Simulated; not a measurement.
# CoMo (Pm): notebook

Runs on CoMo. Level: PBEsol. Tasks: single point.

All numbers are computed with an electronic-structure code; they aren't measurements. Logs are shortened: lines on timing, memory, paths and dates and some standing lists are left out, and cuts for length are marked.

**1. The cell of the first run**

It takes space group Pm (No. 6, monoclinic). The conventional cell has a = 2.648 Å, b = 4.184 Å, c = 2.695 Å, α = 90.00°, β = 118.27°, γ = 90.00°. Around Mo (site symmetry m) lie 6 Co at 2.59 to 2.62 Å and 6 Mo at 2.65 to 2.74 Å. Co (site symmetry m) has 6 Mo at 2.59 to 2.62 Å and 6 Co at 2.65 to 2.74 Å as nearest neighbours.

The cell comes from a database or a generator and needn't be the stable form of this composition.

**2. Single point, PBEsol, collinear spin, ferromagnetic start, 13.15 Å³/atom (strain_shear_xy = -0.04)**

Contents of input.yaml:

```yaml
crystal:
  lattice:
    - [2.6949279053, -0.0538985581, 0.0]
    - [-1.3941414731, 2.3608253064, 0.0]
    - [0.0, 0.0, 4.183618]
  atoms:
    - { symbol: Mo, position: [0.3333333333, 0.6666666667, 0.0], spin: 1.0 }
    - { symbol: Co, position: [0.6666666667, 0.3333333333, 0.5], spin: 2.0 }
kpoints:
  mp_grid: { grid: [11, 11, 7] }
scf:
  occupations: { method: fermi_dirac, width: 0.05 }
hamiltonian:
  xc: pbesol
  pseudopotentials: { kind: all_electron, lapw: { basis_error: 0.001 } }
magnetization:
  spin_polarized: true
output:
  forces: true
  stress: true
  eigenvalues: true
```

Potentials or basis: all-electron LAPW, scalar-relativistic.

Run with:

```bash
$ dft run input.yaml --threads 2 --pin off --max-ram 6144MiB --backend cpu --events-out ev --progress --plain --runs-dir out
```

Output:

```text
Warning: RAYON_NUM_THREADS=2 ignored (pool sized by the plan → 2); use --threads N
LAPW: plane waves up to 8.576 Å⁻¹, error target 1.0e-3 eV per atom; small_component_spin mean_spin; Co in spheres of 1.296 Å, 17 of its electrons in bands, Dirac shells []; Mo in spheres of 1.295 Å, 30 of its electrons in bands, Dirac shells [] (how accurate: hamiltonian.pseudopotentials.lapw.basis_error, Limitations)
Engine: dft, aarch64-unknown-linux-gnu
Pseudopotentials: kind: all_electron
Pseudopotential: Mo, LAPW, valence charge 30, lapw/all_electron/scalar/gaussian/Mo, Koelling and Harmon's equation, gaussian nucleus
Pseudopotential: Co, LAPW, valence charge 17, lapw/all_electron/scalar/gaussian/Co, Koelling and Harmon's equation, gaussian nucleus
Functional definition: PBEsol
  exchange = pbesol_x
  correlation = pbesol_c
Crystal: 2 atoms, lattice volume = 26.303 Å³
Basis set: ecut = 280.1848162356091 eV, 291 PW (Γ), exchange–correlation at level 2
Bands: 30, of which v1, the nominal top of the filled ones, is band 24 counted from 1 (23 counted from 0)
Symmetry: 2 space group operations
Space group: Pm (ITA 6), of the structure as read, at distance tolerance 3.0e-5 Å
Magnetic group: BNS 6.18 (UNI 25), of the structure as read, at distance tolerance 3.0e-5 Å
k-points: 244 of 847 (time reversal used)
Non-local potential: Mo, projectors of the file, none
Non-local potential: Co, projectors of the file, none
Initial density: superposition of atomic densities (chi_scale 0.1, normalization cell)
Starting moments: Σ|m| = 3 μB on 2 of 2 sites
Initial wavefunctions: plane waves of lowest kinetic energy (no species holds an atomic orbital)
Functional: x = pbesol(κ = 0.804, μ = 0.12345679012345678), c = pbesol(β = 0.046)
iter 1 solved again at ethr=3.28e-3 eV; its pass at ethr=1.00e-1 eV (dr2=1.54e0 eV) is discarded
SCF iter   1: F=—  HF=-148002.967927 eV  |F-HF|=—  |Δ(HF+E_count)|=         —  Δρ=5.56e-2 (↑5.30e-2 ↓5.56e-2)  dr2=1.54e0  dr2_m=5.02e-1  M=0.866 μB ∫|m|=0.894 μB  β_m=0.30  ethr=3.28e-3  ⟨swp⟩=2.0  Hψ=93931  notcnv=0
Mixer restart at iter 1: flushing history
preconditioner: auto → Kerker (q_TF=auto, 3.005 Å⁻¹)  [metal: Δε(μ)=0.008 eV  Ē_g=8.165 eV  σ=0.050 eV  W_gap=0.04  n_scr=10 (ndim 8)  ℏωp=28.0 eV  f_vac=0.000  D(μ)=2.25/eV (n_scr^D=22)]
spin=Collinear: Kerker preconditioning applied to the charge; magnetization (m = ρ↑ − ρ↓) channel mixes plain (no charge-response kernel on spin).
SCF iter   2: F=—  HF=-148003.147278 eV  |F-HF|=—  |Δ(HF+E_count)|=   1.79e-1  Δρ=3.87e-2 (↑3.85e-2 ↓3.87e-2)  dr2=5.27e-1  dr2_m=2.79e-1  M=0.755 μB ∫|m|=0.813 μB  β_m=0.60  ethr=3.28e-3  ⟨swp⟩=2.0  Hψ=43453  notcnv=0
SCF iter   3: F=—  HF=-148003.536457 eV  |F-HF|=—  |Δ(HF+E_count)|=   3.89e-1  Δρ=2.24e-2 (↑1.47e-2 ↓2.24e-2)  dr2=7.91e-1  dr2_m=1.63e-2  M=0.522 μB ∫|m|=0.642 μB  β_m=0.50  ethr=1.12e-3  ⟨swp⟩=2.0  Hψ=43393  notcnv=0
iter 4 solved again at ethr=2.03e-5 eV; its pass at ethr=1.12e-3 eV (dr2=9.53e-3 eV) is discarded
SCF iter   4: F=—  HF=-148003.366060 eV  |F-HF|=—  |Δ(HF+E_count)|=   1.70e-1  Δρ=4.09e-3 (↑4.09e-3 ↓3.52e-3)  dr2=9.60e-3  dr2_m=1.31e-4  M=0.515 μB ∫|m|=0.688 μB  β_m=0.47  ethr=2.03e-5  ⟨swp⟩=2.0  Hψ=71207  notcnv=0
SCF iter   5: F=—  HF=-148003.357987 eV  |F-HF|=—  |Δ(HF+E_count)|=         —  Δρ=3.05e-3 (↑2.59e-3 ↓3.05e-3)  dr2=1.64e-2  dr2_m=1.21e-4  M=0.504 μB ∫|m|=0.670 μB  β_m=0.74  ethr=2.03e-5  ⟨swp⟩=2.6  Hψ=43142  notcnv=0
the basis was enlarged: its passes take 879.1 KiB over the memory plan, 2 of 2 planned eigensolver slots
SCF iter   6: F=—  HF=-148003.359627 eV  |F-HF|=—  |Δ(HF+E_count)|=   1.64e-3  Δρ=1.64e-3 (↑1.46e-3 ↓1.64e-3)  dr2=7.10e-3  dr2_m=7.32e-6  M=0.507 μB ∫|m|=0.664 μB  β_m=0.76  ethr=2.03e-5  ⟨swp⟩=2.0  Hψ=41414  notcnv=0
SCF iter   7: F=—  HF=-148003.359024 eV  |F-HF|=—  |Δ(HF+E_count)|=   6.04e-4  Δρ=2.24e-4 (↑2.18e-4 ↓2.24e-4)  dr2=1.13e-4  dr2_m=8.39e-7  M=0.507 μB ∫|m|=0.664 μB  β_m=0.82  ethr=1.51e-5  ⟨swp⟩=2.0  Hψ=40748  notcnv=0
SCF iter   8: F=—  HF=-148003.359013 eV  |F-HF|=—  |Δ(HF+E_count)|=   1.08e-5  Δρ=1.09e-4 (↑9.82e-5 ↓1.09e-4)  dr2=9.68e-6  dr2_m=7.10e-7  M=0.508 μB ∫|m|=0.666 μB  β_m=0.91  ethr=2.41e-7  ⟨swp⟩=2.0  Hψ=41965  notcnv=0
SCF iter   9: F=—  HF=-148003.359013 eV  |F-HF|=—  |Δ(HF+E_count)|=   3.27e-8  Δρ=4.40e-5 (↑3.38e-5 ↓4.40e-5)  dr2=2.62e-7  dr2_m=3.13e-7  M=0.510 μB ∫|m|=0.668 μB  β_m=0.95  ethr=2.06e-8  ⟨swp⟩=2.0  Hψ=41963  notcnv=0
SCF iter  10: F=—  HF=-148003.359013 eV  |F-HF|=—  |Δ(HF+E_count)|=   3.64e-8  Δρ=2.33e-5 (↑1.36e-5 ↓2.33e-5)  dr2=1.67e-7  dr2_m=5.97e-8  M=0.510 μB ∫|m|=0.669 μB  β_m=0.98  ethr=5.58e-10  ⟨swp⟩=2.0  Hψ=41977  notcnv=0
SCF iter  11: F=—  HF=-148003.359013 eV  |F-HF|=—  |Δ(HF+E_count)|=   6.75e-8  Δρ=7.60e-6 (↑7.60e-6 ↓5.53e-6)  dr2=1.18e-8  dr2_m=7.47e-9  M=0.510 μB ∫|m|=0.670 μB  β_m=0.86  ethr=3.56e-10  ⟨swp⟩=2.2  Hψ=42080  notcnv=0
SCF iter  12: F=—  HF=-148003.359013 eV  |F-HF|=—  |Δ(HF+E_count)|=   3.91e-8  Δρ=2.25e-6 (↑1.97e-6 ↓2.25e-6)  dr2=6.28e-9  dr2_m=1.77e-10  M=0.511 μB ∫|m|=0.670 μB  β_m=0.93  ethr=2.50e-11  ⟨swp⟩=2.5  Hψ=43026  notcnv=0
SCF iter  13: F=-148003.359013 eV  HF=-148003.359013 eV  |F-HF|=1.38e-8  |Δ(HF+E_count)|=  6.40e-10  Δρ=1.67e-6 (↑1.36e-6 ↓1.67e-6)  dr2=5.50e-9  dr2_m=1.11e-11  M=0.511 μB ∫|m|=0.670 μB  ethr=1.34e-11  ⟨swp⟩=2.0  Hψ=41963  notcnv=0
SCF 1 converged in 13 iterations: F = -148003.359013 eV  dr2 = 5.50e-9
SCF converged after 13 iterations
Magnetization: 0.5105 μB (23.7553 up, 23.2447 down)
Absolute magnetization: 0.6699 μB (∫|ρ↑−ρ↓|)
Spin contamination: 0.0244 ħ² per cell (⟨S²⟩ above its minimum at these occupations)
Per-site moments (μB) at R_I (Å): [(-0.046113058409531504, 1.294824488829598), (0.5840499782157629, 1.2962467465213394)]
Free energy (F): -148003.359013 eV
Harris-Foulkes:  -148003.359013 eV  (|F-HF|=1.38e-8)
Internal energy: -148003.341996 eV  (E = F + TS)
E sigma→0 (E₀):  -148003.350504 eV
Entropy (-TS):   -0.017017 eV (-8.508 meV/atom)
Fermi energy:    21.402941 eV
--- Per-component energies (eV) ---
  E_band       = -4319.978259
  E_kinetic    = 152547.985760
  E_xc         = -4902.228210
  E_electrostatic = -295649.099546  (all electrons and nuclei)
  E_smearing   = -0.017017  (= −TS)
  E_closure    = 0.000000  (closes the sum)
  E_atoms      = -147982.992145  (free atoms, spherical and without spin; not in F)
  Σ components = -148003.359013   (vs F -148003.359013, Δ=0.00e0)
  Basis errors (estimates in eV, not in F): energy 2.4e-4 per atom: plane waves 2.0e-4 (1.1e-4 summed), levels above the bands 8.4e-100, relativity 8.0e-9, radial functions 3.7e-5, core shells 7.6e-7; eigenvalues (radial functions only) 1.4e-6; not estimated: angular momenta, meshes, grids; target (lapw.basis_error) 1.0e-3; muffin-tin radii Co 1.296 Å, Mo 1.295 Å
--- Forces (eV/Å), atoms counted from 1 ---
  atom   1  Mo     0.09909310     0.00417851     0.00000000
  atom   2  Co    -0.09909219    -0.00417856     0.00000000
  max |Σ_I F_I| component: 9.14e-7 eV/Å
--- Stress (GPa, compression-positive) ---
       -7.615691       1.599796      -0.000000
        1.599796      -6.852225      -0.000000
       -0.000000      -0.000000      -5.496303
  P = ⅓ Tr σ = -6.6547 GPa (-66.547 kbar)
--- Band table (eV; the first three rows and the last of 488) ---
  k-point 0 ↑: bands = ["-353.7434", "-353.7316", "-353.7283", "-195.9056", "-195.9043", "-195.8946", "-195.8900", "-195.8836", "-73.4690", "-39.3541", "-36.8766", "-36.8506", "-36.8202", "-13.4953", "-12.6496", "-12.5307", "13.6107", "16.5380", "19.4736", "19.7845", "19.9858", "20.1841", "20.2777", "20.4992", "21.3467", "22.7911", "24.1579", "24.4039", "31.6136", "35.6569"]
  k-point 1 ↑: bands = ["-353.7434", "-353.7316", "-353.7283", "-195.9056", "-195.9043", "-195.8946", "-195.8900", "-195.8836", "-73.4690", "-39.3560", "-36.8739", "-36.8505", "-36.8202", "-13.5014", "-12.6497", "-12.5308", "13.8454", "16.5672", "19.4147", "19.7320", "19.8873", "20.0031", "20.2309", "20.7630", "21.4705", "22.1682", "24.1613", "24.4016", "32.3285", "35.5857"]
  k-point 2 ↑: bands = ["-353.7434", "-353.7316", "-353.7283", "-195.9056", "-195.9043", "-195.8946", "-195.8900", "-195.8836", "-73.4690", "-39.3604", "-36.8678", "-36.8505", "-36.8201", "-13.5151", "-12.6497", "-12.5309", "14.5060", "16.5686", "19.3373", "19.6391", "19.6601", "19.7498", "20.0918", "20.9026", "21.1732", "21.7553", "24.1498", "24.3788", "33.7173", "35.4902"]
  k-point 243 ↓: bands = ["-353.7474", "-353.7355", "-353.7325", "-195.9108", "-195.9098", "-195.9002", "-195.8959", "-195.8883", "-72.7590", "-39.1123", "-36.3806", "-36.1578", "-36.0918", "-14.0312", "-13.2934", "-13.1152", "16.5970", "17.0648", "18.6860", "19.2525", "20.2191", "20.6323", "21.5651", "22.4159", "22.8175", "23.7255", "24.9362", "26.7519", "31.3804", "34.6316"]
```

Run time: 2.7 min. Hardware: 2 threads of Arm Neoverse V1, shared host; peak memory 1.1 GiB.

Results:

- Free energy: -148003.3590 eV
- Pressure: -6.7 GPa
- Largest force: 0.099 eV/Å
- Band gap on the k mesh: none (metal or under the smearing width)
- Net moment: 0.51 μB per cell
- Absolute moment: 0.67 μB per cell
- Site moments: Mo -0.05; Co +0.58 μB

**3. Single point, PBEsol, collinear spin, ferromagnetic start, 13.16 Å³/atom (strain_shear_xy = -0.02)**

input.yaml: that of step 2 with these lines changed.

```diff
@@ -2,4 +2,4 @@
   lattice:
-    - [2.6949279053, -0.0538985581, 0.0]
-    - [-1.3941414731, 2.3608253064, 0.0]
+    - [2.6949279053, -0.0269492791, 0.0]
+    - [-1.3708027129, 2.3473506668, 0.0]
     - [0.0, 0.0, 4.183618]
```

Potentials or basis: all-electron LAPW, scalar-relativistic.

Run with:

```bash
$ dft run input.yaml --threads 2 --pin off --max-ram 6144MiB --backend cpu --events-out ev --progress --plain --runs-dir out
```

It took 2.7 min on 2 threads of Arm Neoverse V1, shared host; peak memory 1.1 GiB.

Results (log left out):

* Free energy: -148003.3625 eV
* Pressure: -6.9 GPa
* Largest force: 0.049 eV/Å
* Band gap on the k mesh: none (metal or under the smearing width)
* Net moment: 0.52 μB per cell
* Absolute moment: 0.67 μB per cell
* Site moments: Mo -0.05; Co +0.59 μB
